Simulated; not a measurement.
# C₂H₁₂N₄Ti: single points with varied inputs, part 2 of 2

Gaussian basis; the settings change from run to run.

## 6. PBE-QIDH/def2-TZVP

Options: atoms shaken by 0.03 Å, density fitting with def2-universal-jkfit, a grid of angular degree 23, high accuracy.

Input file in.yaml:

```yaml
crystal:
  periodic: [false, false, false]
  atoms:
    - {symbol: C, position_ang: [1.396328, -1.742209, 0.285677]}
    - {symbol: N, position_ang: [0.795723, -0.506938, -0.257398]}
    - {symbol: C, position_ang: [1.472412, 0.075543, -1.368270]}
    - {symbol: Ti, position_ang: [-0.781877, 0.414786, 0.283056]}
    - {symbol: N, position_ang: [-0.251998, 2.148896, 0.886338]}
    - {symbol: N, position_ang: [-1.556471, -0.528097, 1.759996]}
    - {symbol: N, position_ang: [-1.971764, 0.400031, -1.183408]}
    - {symbol: H, position_ang: [2.408909, -1.571424, 0.503826]}
    - {symbol: H, position_ang: [0.748318, -2.134507, 1.005814]}
    - {symbol: H, position_ang: [1.449743, -2.519885, -0.522488]}
    - {symbol: H, position_ang: [1.481258, -0.607112, -2.217209]}
    - {symbol: H, position_ang: [0.943417, 1.024348, -1.653122]}
    - {symbol: H, position_ang: [2.476438, 0.346617, -1.107136]}
    - {symbol: H, position_ang: [0.771615, 2.468798, 1.000439]}
    - {symbol: H, position_ang: [-0.833976, 2.912562, 1.112125]}
    - {symbol: H, position_ang: [-2.301514, -1.119294, 1.774387]}
    - {symbol: H, position_ang: [-1.432754, -0.270938, 2.796355]}
    - {symbol: H, position_ang: [-2.840635, 0.976004, -1.208714]}
    - {symbol: H, position_ang: [-1.905693, -0.062217, -2.038429]}
basis:
  gaussian: {orbitals: def2-TZVP, fitting: {mean_field: def2-universal-jkfit}, final_grid: {core_spheres: 8, valence_spheres: 7, degree: 23}}
hamiltonian: {xc: {name: PBE-QIDH}}
accuracy: high
output: {forces: true}
```

On the command line:

```
dft run in.yaml --threads 4 --pin off --events-out ev --progress --plain --max-ram 66560MiB --backend cuda --devices 0, --max-vram 37GiB
```

Output, shortened:

```text
Functional definition: PBE-QIDH
  name "PBE-QIDH"
  cite "Brémond, Sancho-García, Pérez-Jiménez & Adamo, J. Chem. Phys. 141, 031101 (2014) doi:10.1063/1.4890314"
  cite "Perdew, Burke & Ernzerhof, Phys. Rev. Lett. 77, 3865 (1996) doi:10.1103/PhysRevLett.77.3865"
[...]
938 factors; integrals over basis functions are off by at most 4.0e-1 eV
[...]
mean field -31314.14152232 eV, -1150.7734754577 hartree, gradient 9.3e-8 eV, S^2 0.000000; 0 other end points of the search recorded, 0 dependent functions left out
11 core orbitals not correlated: weight in the atoms' cores, before any rotation towards them, 1.000 or more for the frozen orbitals, at most 0.000 for the correlated occupied ones
reference -31314.14152430 eV, -1150.7734755306 hartree; 26, 26 occupied and 266, 266 virtual orbitals, 938 factors
second order -49.63103227 eV of doubles, -0.00000000 eV of singles
[...]
Atom 9 at     1.449743    -2.519885    -0.522488 Å, force    -0.210393     0.529742     0.364616 eV/Å
Atom 10 at     1.481258    -0.607112    -2.217209 Å, force     0.089754     0.049430    -0.246921 eV/Å
Atom 11 at     0.943417     1.024348    -1.653122 Å, force     0.497905    -0.833867     0.003768 eV/Å
Atom 12 at     2.476438     0.346617    -1.107136 Å, force     0.813551     0.147914     0.039383 eV/Å
Atom 13 at     0.771615     2.468798     1.000439 Å, force    -2.480096    -0.849483    -0.309405 eV/Å
Atom 14 at    -0.833976     2.912562     1.112125 Å, force    -0.678112     0.819596     0.229231 eV/Å
Atom 15 at    -2.301514    -1.119294     1.774387 Å, force    -2.486051    -2.061365    -0.460799 eV/Å
Atom 16 at    -1.432754    -0.270938     2.796355 Å, force     0.107981    -0.282134    -2.441714 eV/Å
Atom 17 at    -2.840635     0.976004    -1.208714 Å, force     1.144157    -0.705048     0.137352 eV/Å
Atom 18 at    -1.905693    -0.062217    -2.038429 Å, force     0.268534    -0.872305    -1.443276 eV/Å
Dipole moment:     0.017768     0.049421    -0.056057 e Å
```

Run time: 8.5 s. Hardware: 1 × H100 (card shared with other runs) with 4 threads of AMD EPYC 7R13, shared host; peak host memory 1.4 GiB.

Largest force 4.339 eV/Å, dipole 0.37 D.

## 7. RPA/6-31G

Set apart from the defaults: coordinates scaled by 0.92.

Input file in.yaml:

```yaml
crystal:
  periodic: [false, false, false]
  atoms:
    - {symbol: C, position_ang: [1.257229, -1.578024, 0.223938]}
    - {symbol: N, position_ang: [0.694637, -0.467366, -0.219636]}
    - {symbol: C, position_ang: [1.330830, 0.080435, -1.247673]}
    - {symbol: Ti, position_ang: [-0.707282, 0.403008, 0.285357]}
    - {symbol: N, position_ang: [-0.193419, 1.986734, 0.832541]}
    - {symbol: N, position_ang: [-1.428449, -0.434028, 1.635645]}
    - {symbol: N, position_ang: [-1.853698, 0.394586, -1.040332]}
    - {symbol: H, position_ang: [2.207343, -1.413170, 0.531432]}
    - {symbol: H, position_ang: [0.732898, -1.942607, 0.996842]}
    - {symbol: H, position_ang: [1.296060, -2.285910, -0.498449]}
    - {symbol: H, position_ang: [1.368347, -0.547152, -2.040642]}
    - {symbol: H, position_ang: [0.865228, 0.921830, -1.550082]}
    - {symbol: H, position_ang: [2.282099, 0.329206, -1.008311]}
    - {symbol: H, position_ang: [0.687962, 2.276159, 0.883528]}
    - {symbol: H, position_ang: [-0.760651, 2.691074, 1.049197]}
    - {symbol: H, position_ang: [-2.134185, -1.034141, 1.566098]}
    - {symbol: H, position_ang: [-1.274507, -0.222457, 2.527091]}
    - {symbol: H, position_ang: [-2.631293, 0.902615, -1.084499]}
    - {symbol: H, position_ang: [-1.739149, -0.060792, -1.842054]}
basis:
  gaussian: {orbitals: 6-31G}
hamiltonian: {xc: {name: HF}}
correlation: {method: rpa}
```

On the command line:

```
dft run in.yaml --threads 4 --pin off --events-out ev --progress --plain --max-ram 66560MiB --backend cpu
```

Output:

```text
Functional definition: HF
  name "HF"
  cite "Fock, Z. Phys. 61, 126 (1930) doi:10.1007/BF01340294"
  parent pbe
  exchange = exact_x
  correlation = 0
1570 factors; integrals over basis functions are off by at most 2.0e-4 eV
mean field evaluation 1: about -31247.4426 eV, gradient 6.9e1 eV
mean field evaluation 2: about -31247.4542 eV, gradient 6.9e1 eV
mean field evaluation 4: about -31257.1147 eV, gradient 5.9e0 eV
mean field evaluation 8: about -31257.2190 eV, gradient 1.6e-1 eV
mean field -31257.21912440 eV, -1148.6816159175 hartree, gradient 1.9e-6 eV, S^2 0.000000; 0 other end points of the search recorded, 0 dependent functions left out
11 core orbitals not correlated: weight in the atoms' cores, before any rotation towards them, 1.000 or more for the frozen orbitals, at most 0.000 for the correlated occupied ones
reference -31257.21912440 eV, -1148.6816159175 hartree; 26, 26 occupied and 70, 70 virtual orbitals, 1570 factors
Total energy: -31282.35008014 eV, -1149.6051615065 hartree
```

Wall time 2.2 s (4 threads of AMD EPYC 7R13, shared host); peak memory 0.32 GiB.

## 8. BHLYP/cc-pVDZ

Set apart from the defaults: coordinates scaled by 0.92, D3(BJ) with three-body dispersion.

in.yaml: that of step 7 with these lines changed.

```diff
@@ -23,4 +23,3 @@
 basis:
-  gaussian: {orbitals: 6-31G}
-hamiltonian: {xc: {name: HF}}
-correlation: {method: rpa}
+  gaussian: {orbitals: cc-pVDZ}
+hamiltonian: {xc: {name: BHLYP}, dispersion: d3bjatm}
```

The command is unchanged.

Output:

```text
Functional definition: BHLYP
  name "BHLYP"
  cite "Becke, J. Chem. Phys. 98, 1372 (1993) doi:10.1063/1.464304"
  cite "Becke, Phys. Rev. A 38, 3098 (1988) doi:10.1103/PhysRevA.38.3098"
  cite "Lee, Yang & Parr, Phys. Rev. B 37, 785 (1988) doi:10.1103/PhysRevB.37.785"
  parameter a = 0.5
  exchange = (1 - a)*b88_x + a*exact_x
  correlation = lyp_c
2595 factors; their error is unknown
mean field evaluation 1: about -31319.8102 eV, gradient 9.7e1 eV
mean field evaluation 2: about -31313.1991 eV, gradient 1.2e2 eV
mean field evaluation 4: about -31338.1157 eV, gradient 4.9e0 eV
mean field evaluation 8: about -31338.1753 eV, gradient 1.4e-1 eV
mean field evaluation 16: about -31338.4107 eV, gradient 3.7e-4 eV
mean field -31338.41069742 eV, -1151.6653511923 hartree, gradient 3.7e-5 eV, S^2 0.000000; 0 other end points of the search recorded, 0 dependent functions left out
reference -31338.41094925 eV, -1151.6653604469 hartree; 37, 37 occupied and 150, 150 virtual orbitals, 2595 factors
Total energy: -31339.14627545 eV, -1151.6923831864 hartree
```

It took 3.6 s on 4 threads of AMD EPYC 7R13, shared host; peak memory 0.67 GiB.

## 9. RPBE/def2-mTZVPP

This run has atoms shaken by 0.03 Å, D4 dispersion, high accuracy.

Input file in.yaml:

```yaml
crystal:
  periodic: [false, false, false]
  atoms:
    - {symbol: C, position_ang: [1.365805, -1.686997, 0.249712]}
    - {symbol: N, position_ang: [0.800289, -0.452595, -0.275265]}
    - {symbol: C, position_ang: [1.468422, 0.105073, -1.339282]}
    - {symbol: Ti, position_ang: [-0.816242, 0.446426, 0.260526]}
    - {symbol: N, position_ang: [-0.208375, 2.173112, 0.864823]}
    - {symbol: N, position_ang: [-1.564824, -0.514184, 1.786502]}
    - {symbol: N, position_ang: [-2.031575, 0.439335, -1.101382]}
    - {symbol: H, position_ang: [2.441900, -1.571511, 0.571404]}
    - {symbol: H, position_ang: [0.780331, -2.095537, 1.085265]}
    - {symbol: H, position_ang: [1.409236, -2.449982, -0.525541]}
    - {symbol: H, position_ang: [1.514487, -0.618536, -2.173009]}
    - {symbol: H, position_ang: [0.987720, 1.017703, -1.717626]}
    - {symbol: H, position_ang: [2.444890, 0.390225, -1.097059]}
    - {symbol: H, position_ang: [0.759303, 2.493462, 1.015981]}
    - {symbol: H, position_ang: [-0.831867, 2.923769, 1.128794]}
    - {symbol: H, position_ang: [-2.305728, -1.088819, 1.649280]}
    - {symbol: H, position_ang: [-1.419603, -0.248971, 2.777694]}
    - {symbol: H, position_ang: [-2.846314, 0.975123, -1.251398]}
    - {symbol: H, position_ang: [-1.909919, -0.093075, -2.007620]}
basis:
  gaussian: {orbitals: def2-mTZVPP}
hamiltonian: {xc: {name: RPBE}, dispersion: d4}
accuracy: high
```

Launched as before.

Output:

```text
Functional definition: RPBE
  name "RPBE"
  cite "Hammer, Hansen & Nørskov, Phys. Rev. B 59, 7413 (1999) doi:10.1103/PhysRevB.59.7413"
  cite "Perdew, Burke & Ernzerhof, Phys. Rev. Lett. 77, 3865 (1996) doi:10.1103/PhysRevLett.77.3865"
  parameter kappa = 0.804
  parameter beta = 0.06672455060314922
  exchange = rpbe_x(kappa = kappa, mu = beta*pi^2/3)
  correlation = pbe_c(beta = beta)
4909 factors; integrals over basis functions are off by at most 7.3e-8 eV
mean field evaluation 1: about -31311.1960 eV, gradient 1.4e2 eV
mean field evaluation 2: about -30840.4852 eV, gradient 5.4e2 eV
mean field evaluation 4: about -31288.0092 eV, gradient 2.1e2 eV
mean field evaluation 8: about -31349.4992 eV, gradient 1.1e-1 eV
mean field -31349.49923116 eV, -1152.0728472913 hartree, gradient 2.4e-8 eV, S^2 0.000000; 0 other end points of the search recorded, 0 dependent functions left out
reference -31349.49923611 eV, -1152.0728474732 hartree; 37, 37 occupied and 190, 190 virtual orbitals, 4909 factors
Total energy: -31351.04739563 eV, -1152.1297412864 hartree
```

Run time: 13 s. Hardware: 4 threads of AMD EPYC 7R13, shared host; peak memory 1.6 GiB.

## 10. All runs side by side

```
               level  charge  multiplicity  geometry  functions  energy (eV)   time
     B3LYP/def2-TZVP       0             1   relaxed        303   -31353.253  4.1 s
 PBE-QIDH/cc-pVTZ-DK       0             1    shaken        416   -31454.379  7.5 s
  BHLYP/ANO-RCC-VTZP       0             1   relaxed        407   -31469.424   11 s
r2SCAN50/aug-pcseg-2       0             1   relaxed        633   -31342.566    9 s
  PBE-QIDH/def2-TZVP       0             1    shaken        303   -31330.685  8.5 s
           RPA/6-31G       0             1    scaled        107   -31282.350  2.2 s
       BHLYP/cc-pVDZ       0             1    scaled        187   -31339.146  3.6 s
    RPBE/def2-mTZVPP       0             1    shaken        227   -31351.047   13 s
```

## 11. Outcome

The summary covers parts 1 to 2.

| quantity | value |
| --- | --- |
| runs | 8 |
| quickest | RPA/6-31G, 2.2 s |
| slowest | RPBE/def2-mTZVPP, 13 s |
| spread of total energies, same state and geometry | 126.9 eV |
| dipole, same state and geometry | 0.39 to 0.39 D |

What this shows: Run time spans a factor of 6, from RPA/6-31G to RPBE/def2-mTZVPP. The jobs differ in tasks and options as well as level. The totals spread over 127 eV; they can't be compared across methods or bases. Some of these runs are scalar-relativistic and others not, which shifts the totals of all-electron atoms past neon by eV; core potentials, where a basis has them, take the core out of the total altogether. At the PBE0-D4/def2-TZVP geometry and in the same state, runs without warnings or point charges leave forces up to 0.50 eV/Å (r2SCAN50/aug-pcseg-2), against 4.3 eV/Å where the atoms were moved.
